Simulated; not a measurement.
# MoS₂: a line through an energy map, part 2 of 2

How does the energy of MoS₂ (P-3m1, No. 164; 6 atoms in the cell) vary with lattice constant c, at lattice constant a (and b) = 3.239 Å?

DFT LDA+D3(BJ), scalar-relativistic, plane waves, PAW.

**10. Grid point (3.239 Å, 12.315 Å)**

input.yaml reads:

```yaml
crystal:
  lattice:
    - [3.2391, 0.0, 0.0]
    - [-1.61955, 2.8051428854, 0.0]
    - [0.0, 0.0, 12.3145]
  atoms:
    - { symbol: Mo, position: [0.6666666667, 0.3333333333, 0.2499200407] }
    - { symbol: Mo, position: [0.3333333333, 0.6666666667, 0.7500799593] }
    - { symbol: S, position: [0.3333333333, 0.6666666667, 0.3856050829] }
    - { symbol: S, position: [0.6666666667, 0.3333333333, 0.8857676408] }
    - { symbol: S, position: [0.3333333333, 0.6666666667, 0.1142323592] }
    - { symbol: S, position: [0.6666666667, 0.3333333333, 0.6143949171] }
basis:
  ecutwfc: 420
kpoints:
  mp_grid: { grid: [12, 12, 4] }
hamiltonian:
  xc: lda
  pseudopotentials: { kind: paw, paw: { folder: soft_1 } }
  dispersion: d3bj
scf:
  occupations: { method: gaussian, width: 0.05 }
output:
  forces: true
  stress: true
  eigenvalues: true
  write_density: true
  write_potential: true
  elf: true
  volumetric_format: npy
```

Command:

```console
$ dft run input.yaml --threads 4 --pin off --max-ram 8192MiB --backend cpu --events-out ev --progress --plain --runs-dir out
```

The program printed:

```text
Warning: <dir> the record states the generating functional pbe (its physics header spells it `PBE`), which answers neither for hamiltonian.xc's functional nor for the lda family's — results may be inconsistent (PPs are generated against a specific XC)
Warning: <dir> the record states the generating functional pbe (its physics header spells it `PBE`), which answers neither for hamiltonian.xc's functional nor for the lda family's — results may be inconsistent (PPs are generated against a specific XC)
Warning: the engine holds no damping parameters fitted to this dispersion correction and functional, so the run takes those fitted to pbe (hamiltonian.dispersion, under Limitations)
Warning: RAYON_NUM_THREADS=4 ignored (pool sized by the plan → 4); use --threads N
Engine: dft, aarch64-unknown-linux-gnu
Pseudopotentials: kind: paw
Pseudopotential: Mo, paw, valence charge 14, recommended cutoff 420 eV (normal), <dir>
Pseudopotential: S, paw, valence charge 6, recommended cutoff 420 eV (normal), <dir>
Functional definition: SPW92
  exchange = slater_x
  correlation = pw_c
Crystal: 6 atoms, lattice volume = 111.891 Å³
Basis set: ecut = 420 eV, 2225 PW (Γ)
Bands: 32, of which v1, the nominal top of the filled ones, is band 26 counted from 1 (25 counted from 0)
Symmetry: 12 space group operations
Space group: P-3m1 (ITA 164), of the structure as read, at distance tolerance 4.8e-5 Å
k-points: 69 of 576
Non-local potential: Mo, projectors of the file, l = 0: 3, l = 1: 2, l = 2: 2, l = 3: 1
Non-local potential: S, projectors of the file, l = 0: 2, l = 1: 2, l = 2: 1
PAW form: soft (Blöchl's): semilocal exchange-correlation on the pseudo side does not see the compensation charge
PAW frozen core: Mo, regenerated for the run's functional, and the local potential with it (the file was generated under x = pbe(κ = 0.804, μ = 0.2195149727645171), c = pbe(β = 0.06672455060314922))
PAW frozen core: S, regenerated for the run's functional, and the local potential with it (the file was generated under x = pbe(κ = 0.804, μ = 0.2195149727645171), c = pbe(β = 0.06672455060314922))
PAW one-centre angular grid: Mo, 590 points (default); XC on 64 Gauss nodes
PAW one-centre angular grid: S, 110 points (default); XC on 64 Gauss nodes
Initial density: superposition of atomic densities (chi_scale 0.1, normalization cell, long waves kept (reshape's long-wave potential 0.08 eV rms))
Initial wavefunctions: pseudopotential atomic-orbital guess
Functional: x = slater, c = lda
SCF iter   1: F=—  HF=-13172.922433 eV  |F-HF|=—  |Δ(HF+E_count)|=         —  Δρ=6.02e-2  dr2=5.29e0  ethr=3.10e-3  ⟨swp⟩=7.9  Hψ=10860  notcnv=0
preconditioner: auto → Resta (q_TF=auto, 2.401 Å⁻¹)  ε∞=8.7  [insulator: Δε(μ)=0.574 eV  Ē_g=7.579 eV  σ=0.050 eV  W_gap=1.00  n_scr=26 (ndim 8)  ℏωp=21.1 eV  f_vac=0.000  D(μ)=0.00/eV (n_scr^D=0)  ε∞_Penn≈8.7]
SCF iter   2: F=—  HF=-13171.643615 eV  |F-HF|=—  |Δ(HF+E_count)|=    1.28e0  Δρ=3.01e-2  dr2=1.29e0  ethr=3.10e-3  ⟨swp⟩=2.2  Hψ=4021  notcnv=0  defer=93
SCF iter   3: F=—  HF=-13171.219775 eV  |F-HF|=—  |Δ(HF+E_count)|=   4.24e-1  Δρ=4.96e-3  dr2=4.59e-2  ethr=2.49e-3  ⟨swp⟩=2.3  Hψ=3490  notcnv=0  defer=93
SCF iter   4: F=—  HF=-13171.209191 eV  |F-HF|=—  |Δ(HF+E_count)|=   1.06e-2  Δρ=1.24e-3  dr2=2.91e-3  ethr=8.83e-5  ⟨swp⟩=2.0  Hψ=3372  notcnv=0  defer=92
SCF iter   5: F=—  HF=-13171.209165 eV  |F-HF|=—  |Δ(HF+E_count)|=   2.67e-5  Δρ=4.97e-4  dr2=3.60e-4  ethr=5.60e-6  ⟨swp⟩=2.2  Hψ=3488  notcnv=0  defer=92
SCF iter   6: F=—  HF=-13171.209133 eV  |F-HF|=—  |Δ(HF+E_count)|=   3.16e-5  Δρ=5.91e-5  dr2=5.16e-6  ethr=6.93e-7  ⟨swp⟩=2.1  Hψ=3126  notcnv=0  defer=92
SCF iter   7: F=—  HF=-13171.209135 eV  |F-HF|=—  |Δ(HF+E_count)|=   1.68e-6  Δρ=1.77e-5  dr2=3.62e-7  ethr=9.92e-9  ⟨swp⟩=2.6  Hψ=4156  notcnv=0  defer=91
SCF iter   8: F=-13171.209135 eV  HF=-13171.209135 eV  |F-HF|=2.75e-9  |Δ(HF+E_count)|=   1.41e-7  Δρ=2.94e-6  dr2=1.07e-8  ethr=1.92e-10  ⟨swp⟩=16.5  Hψ=18241  notcnv=0
SCF 1 converged in 8 iterations: F = -13171.209135 eV  dr2 = 1.07e-8
SCF converged after 8 iterations
Free energy (F): -13171.209135 eV
Harris-Foulkes:  -13171.209135 eV  (|F-HF|=2.75e-9)
Internal energy: -13171.209135 eV  (E = F + TS)
E sigma→0 (E₀):  -13171.209135 eV
Fermi energy:    10.179650 eV
--- Per-component energies (eV) ---
  E_band       = -346.668166
  E_kinetic    = 1251.737349
  E_local      = -3653.431101  (includes V_loc(G=0)·N_el)
  E_nonlocal   = 447.509071
  E_hartree    = 1367.585064
  E_xc         = -697.261849
  E_vxc        = -762.779554  (∫ρ·V_xc dr)
  E_paw        = -8505.493342  (= ΣΔE_a)
  E_vpaw       = -364.878795  (= ΣTr[D̂ρ^β])
  E_aug_tail   = 0.000095  (compensation charges beyond the density's cutoff)
  E_ewald      = -3380.979266
  E_disp       = -2.433578  (pairwise vdW)
  E_core_change = 1.558422  (= ΣΔE_core)
  E_smearing   = -0.000000  (= −TS)
  E_closure    = 0.000000  (closes the sum)
  Σ components = -13171.209135   (vs F -13171.209135, Δ=0.00e0)
--- Forces (eV/Å), atoms counted from 1 ---
  atom   1  Mo    -0.00000000     0.00000000     0.00035757
  atom   2  Mo     0.00000000    -0.00000000    -0.00035757
  atom   3  S     -0.00000000     0.00000000    -2.40653001
  atom   4  S     -0.00000000    -0.00000000    -2.40786483
  atom   5  S      0.00000000     0.00000000     2.40786483
  atom   6  S      0.00000000    -0.00000000     2.40653001
  max |Σ_I F_I| component: 1.45e-17 eV/Å
--- Stress (GPa, compression-positive) ---
      -19.594282      -0.000000      -0.000000
       -0.000000     -19.594282       0.000000
       -0.000000       0.000000     -26.810941
  P = ⅓ Tr σ = -21.9998 GPa (-219.998 kbar)
--- Band table (eV; the first three rows and the last of 69) ---
  k-point 0: bands = ["-51.4665", "-51.4665", "-25.6011", "-25.6010", "-25.4191", "-25.4191", "-25.4191", "-25.4191", "-4.4315", "-3.9794", "-3.5807", "-2.9277", "3.4717", "4.8390", "6.3103", "7.2835", "7.2835", "7.3108", "7.3108", "8.1836", "8.1836", "8.2691", "8.2691", "8.7206", "9.0551", "9.8427", "11.7715", "11.7715", "11.8364", "11.8364", "11.9028", "11.9028"]
  k-point 1: bands = ["-51.4665", "-51.4665", "-25.6011", "-25.6010", "-25.4191", "-25.4191", "-25.4191", "-25.4191", "-4.3908", "-4.1014", "-3.4310", "-2.9998", "3.6112", "4.5135", "6.7127", "7.2873", "7.2873", "7.3065", "7.3065", "8.1962", "8.1962", "8.2124", "8.2566", "8.2566", "9.3840", "9.8011", "11.7824", "11.7824", "11.8279", "11.8279", "11.9195", "11.9195"]
  k-point 2: bands = ["-51.4665", "-51.4665", "-25.6010", "-25.6010", "-25.4191", "-25.4191", "-25.4191", "-25.4191", "-4.2745", "-4.2724", "-3.1909", "-3.1889", "3.9934", "3.9966", "7.2966", "7.2966", "7.2967", "7.2967", "7.4581", "7.4613", "8.2262", "8.2262", "8.2266", "8.2266", "9.6590", "9.6619", "11.8058", "11.8058", "11.8068", "11.8068", "11.9621", "11.9621"]
  k-point 68: bands = ["-51.4347", "-51.4347", "-25.6347", "-25.6347", "-25.6094", "-25.6094", "-25.5393", "-25.5393", "-2.2466", "-2.2466", "-2.2197", "-2.2197", "4.4974", "4.4986", "4.9975", "4.9975", "5.6555", "5.6569", "5.7195", "5.7195", "6.8803", "6.8803", "7.1606", "7.1606", "9.3742", "9.3749", "11.0698", "11.0698", "11.8501", "11.8528", "12.3617", "12.3617"]
```

Run time: 9.2 s. Hardware: 4 threads of Arm Neoverse N1, shared host; peak memory 0.5 GiB.

Density in a lattice plane of the grid's cell (edges 3.24 and 12.31 Å, at 0.333 of the third edge), which holds Mo and S.

Values in e/Å³, 12 rows by 6 columns:
```
0.28 0.10 0.29 1.01 1.01 1.02
0.35 0.20 0.36 0.83 1.01 0.83
0.44 0.87 0.48 0.23 0.19 0.22
0.35 0.20 0.36 0.84 1.01 0.84
0.28 0.10 0.29 1.00 1.01 1.02
0.06 0.05 0.06 0.09 0.12 0.09
0.28 0.42 0.29 0.12 0.07 0.12
0.35 0.39 0.36 0.41 0.61 0.40
0.44 0.20 0.48 4.31 7.05 4.34
0.35 0.39 0.36 0.41 0.62 0.41
0.28 0.42 0.29 0.12 0.07 0.12
0.06 0.05 0.06 0.09 0.12 0.09
```
Columns run along the first of these edges and rows up along the second, over one cell in 6 and 12 even steps from the bottom left corner. Atoms in the plane (fractional): Mo at (0.67, 0.25), S at (0.67, 0.89), S at (0.67, 0.61).

ELF in the same plane.

Values, 12 rows by 6 columns:
```
0.67 0.10 0.65 0.82 0.48 0.82
0.52 0.14 0.51 0.79 0.63 0.79
0.22 0.40 0.24 0.17 0.17 0.17
0.52 0.14 0.51 0.79 0.62 0.79
0.67 0.10 0.65 0.82 0.49 0.82
0.05 0.07 0.05 0.20 0.45 0.20
0.67 0.78 0.65 0.23 0.07 0.20
0.52 0.65 0.51 0.23 0.29 0.22
0.22 0.28 0.24 0.71 0.41 0.72
0.52 0.65 0.51 0.23 0.29 0.22
0.67 0.78 0.65 0.23 0.07 0.20
0.05 0.07 0.05 0.21 0.45 0.20
```
Columns run along the first of these edges and rows up along the second, over one cell in 6 and 12 even steps from the bottom left corner. Atoms in the plane (fractional): Mo at (0.67, 0.25), S at (0.67, 0.89), S at (0.67, 0.61).

Both are smooth fields of the valence electrons: close to the nuclei they are not physical.

Maxima of ELF outside the ion cores: 0.93 beside S, off the lines to its neighbours, 0.8 Å from S; 0.87 on the S–Mo line, 0.9 Å from S; 0.46 between the atoms, 1.9 Å from Mo.

On the map this point reads 236 meV/atom.

**11. Grid point (3.239 Å, 12.521 Å)**

input.yaml, as its differences from that of step 10:

```diff
@@ -4,3 +4,3 @@
     - [-1.61955, 2.8051428854, 0.0]
-    - [0.0, 0.0, 12.3145]
+    - [0.0, 0.0, 12.5213]
   atoms:
@@ -26,5 +26 @@
   eigenvalues: true
-  write_density: true
-  write_potential: true
-  elf: true
-  volumetric_format: npy
```

Command:

```console
$ dft run input.yaml --threads 4 --pin off --max-ram 8192MiB --backend cpu --events-out ev --progress --plain --runs-dir out
```

The program printed, shortened:

```text
Warning: <dir> the record states the generating functional pbe (its physics header spells it `PBE`), which answers neither for hamiltonian.xc's functional nor for the lda family's — results may be inconsistent (PPs are generated against a specific XC)
[...]
Warning: the engine holds no damping parameters fitted to this dispersion correction and functional, so the run takes those fitted to pbe (hamiltonian.dispersion, under Limitations)
Warning: RAYON_NUM_THREADS=4 ignored (pool sized by the plan → 4); use --threads N
[...]
[... 4 set-up lines as earlier in the session ...]
[...]
Crystal: 6 atoms, lattice volume = 113.770 Å³
Basis set: ecut = 420 eV, 2273 PW (Γ)
Bands: 32, of which v1, the nominal top of the filled ones, is band 26 counted from 1 (25 counted from 0)
[... 2 set-up lines as earlier in the session ...]
k-points: 69 of 576
[...]
SCF iter   1: F=—  HF=-13172.606667 eV  |F-HF|=—  |Δ(HF+E_count)|=         —  Δρ=5.95e-2  dr2=5.33e0  ethr=3.10e-3  ⟨swp⟩=8.0  Hψ=10821  notcnv=0
[...]
SCF iter   8: F=-13170.874507 eV  HF=-13170.874507 eV  |F-HF|=7.89e-9  |Δ(HF+E_count)|=   1.81e-7  Δρ=3.33e-6  dr2=1.62e-8  ethr=1.92e-10  ⟨swp⟩=11.4  Hψ=11022  notcnv=0
[...]
SCF converged after 8 iterations
Free energy (F): -13170.874507 eV
[...]
E sigma→0 (E₀):  -13170.874507 eV
Fermi energy:    9.830356 eV
[...]
--- Forces (eV/Å), atoms counted from 1 ---
  atom   1  Mo     0.00000000     0.00000000     0.00027888
  atom   2  Mo     0.00000000     0.00000000    -0.00027888
  atom   3  S     -0.00000000     0.00000000    -2.71541928
  atom   4  S     -0.00000000    -0.00000000    -2.71638936
  atom   5  S      0.00000000     0.00000000     2.71638936
  atom   6  S      0.00000000    -0.00000000     2.71541928
[...]
--- Stress (GPa, compression-positive) ---
      -20.050376      -0.000000      -0.000000
        0.000000     -20.050376       0.000000
       -0.000000       0.000000     -30.195300
  P = ⅓ Tr σ = -23.4320 GPa (-234.320 kbar)
--- Band table (eV; the first three rows and the last of 69) ---
[...]
```

It took 7.3 s on 4 threads of Arm Neoverse N1, shared host; peak memory 0.5 GiB.

That is 291 meV/atom from the zero.

**12. The line in numbers**

This closing draws on all 2 parts.

```
lattice constant c (Å)  step  energy (meV/atom)  slope (meV/atom per Å)  pressure (GPa)  band gap on the k-mesh (eV)  largest force on an atom (eV/Å)
                10.454     3                148                    −219             2.8                         0.00                             1.40
                10.660     4                110                    −149            −1.3                         0.00                             0.92
                10.867     5                 86                     −82            −5.0                         0.00                             0.42
                11.074     –                 76                     −22            −8.3                         0.06                             0.04
                11.281     6                 77                      35           −11.3                         0.27                             0.49
                11.487     7                 90                      88           −14.0                         0.44                             0.93
                11.694     8                113                     136           −16.4                         0.50                             1.33
                11.901     –                146                     179           −18.5                         0.57                             1.72
                12.108     9                187                     218           −20.4                         0.62                             2.08
                12.315    10                236                     253           −22.0                         0.68                             2.41
                12.521    11                291                     285           −23.4                         0.73                             2.72
```

Energies count from the relaxed crystal. Rows without a step come from runs not printed here or follow by symmetry. Slopes come from the forces (and the stress, where the cell changes), not from differences of energies.

The lowest point of the line is at 11.074 Å, 76 meV/atom from the zero. A fit to energies and slopes at the lowest point and its two neighbours puts the minimum at 11.1514 Å, with a curvature of about 280 meV/atom per Å². The highest point computed, at 12.521 Å, lies 216 meV/atom above the lowest. The gap on the mesh reads zero on part of the line; semilocal functionals close small gaps early. This is one cut through a surface in two coordinates; the map's lowest point lies off it. A rigid map gives upper bounds: relaxing the other coordinates can only lower a point. The gap on the mesh closes on part of the grid.
